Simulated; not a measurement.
Runs of the program on CdPbS2. Symmetry: R-3m, No. 166, trigonal system. Conventional cell: a = 4.079 Å, b = 4.079 Å, c = 19.868 Å, α = 90.00°, β = 90.00°, γ = 120.00°. Pb (site symmetry -3m) has 6 S at 2.98 Å as nearest neighbours. Cd (site symmetry -3m) is surrounded by 6 S at 2.78 Å. S (site symmetry 3m) has 3 Cd at 2.78 Å and 3 Pb at 2.98 Å as nearest neighbours. The cell comes from a database or a generator and needn't be the stable form of this composition.

| task | level | potentials or basis | cell | k mesh | cutoff (eV) | smearing | points for each segment of the path | level | run kind | gap on the mesh (eV) | pressure (GPa) | relaxed volume (Å³/atom) | largest force (eV/Å) |
| --- | --- | --- | --- | --- | --- | --- | --- | --- | --- | --- | --- | --- | --- |
| relaxation of cell and atoms | BLYP | built-in PAW | relaxed | 6 × 6 × 6 | 420 | fermi-dirac 0.05 eV | - | - | - | 1.02 | 0.0 | 25.34 | - |
| relaxation of cell and atoms | PBEsol+D3(BJ) | built-in PAW | relaxed | 8 × 8 × 8 | 420 | fermi-dirac 0.05 eV | - | - | - | (b) | 0.0 | 21.77 | - |
| band structure | PBEsol | built-in PAW earlier set | as given | 8 × 8 × 8 | 580 | fermi-dirac 0.05 eV | 14 | - | - | 0.88 | -3.6 | - | 0.04 |
| band structure | LDA | built-in PAW | as given | 8 × 8 × 8 | 420 | fermi-dirac 0.05 eV | 14 | - | - | 0.80 | -5.6 | - | (a) |
| band structure | PBEsol | built-in PAW | as given | 8 × 8 × 8 | 420 | fermi-dirac 0.05 eV | 14 | - | - | 0.88 | -3.6 | - | 0.04 |
| relaxation of cell and atoms | PBEsol | built-in PAW | relaxed | 8 × 8 × 8 | 420 | fermi-dirac 0.05 eV | - | - | - | 0.78 | 0.0 | (c) | - |
| band structure | r2SCAN | built-in PAW | as given | 5 × 5 × 5 | 500 | fermi-dirac 0.05 eV | 14 | - | - | - | -1.5 | - | 0.03 |
| band structure | HSE06 | built-in PAW | as given | 6 × 6 × 6 | 420 | fixed | - | hse06 | scf | 1.60 | - | - | 0.02 |

Alike in all rows: no spin polarisation.

Task: Estimate the missing entries.

Result: (a) 0.07; (b) 0.70; (c) 22.53.

Caveats: the PAW data sets come from PBE, with cores solved anew for the run's functional, which leaves a small shift of forces and pressure; spin-orbit coupling is left out, which as a rule narrows the gap of such compounds by several tenths of an eV (some runs); the plane-wave basis is chosen anew once the cell has moved, so the energies of steps on either side of that aren't comparable (some runs); the potentials were made for another functional, which shifts forces and pressure (some runs); the k mesh misses the band edges, so the gap on the mesh is wider than the one along the path (some runs).

A k mesh can miss the band edges, and the runs leave out spin-orbit coupling on Cd, Pb.

Not every run made on this cell is shown here.

Wall time of the runs with 4 atoms in the input: PBEsol band structure (2 runs), 7.5 to 12 s each on 2 threads; BLYP cell relaxation, 10 s on 2 threads; r2SCAN band structure, 15 s on 2 threads; LDA band structure, 18 s on one thread; PBEsol cell relaxation, 26 s on 2 threads; PBEsol+D3(BJ) cell relaxation, 30 s on 2 threads; HSE06 band structure, 71 s on one NVIDIA H100 GPU, with 2 threads. They ran on 1 to 2 threads of various AMD EPYC, Arm Neoverse and Intel Xeon processors, plus one NVIDIA H100 GPU for one of the runs. Each time covers all that its run computed. The hosts were shared with other jobs. The program was a development build.
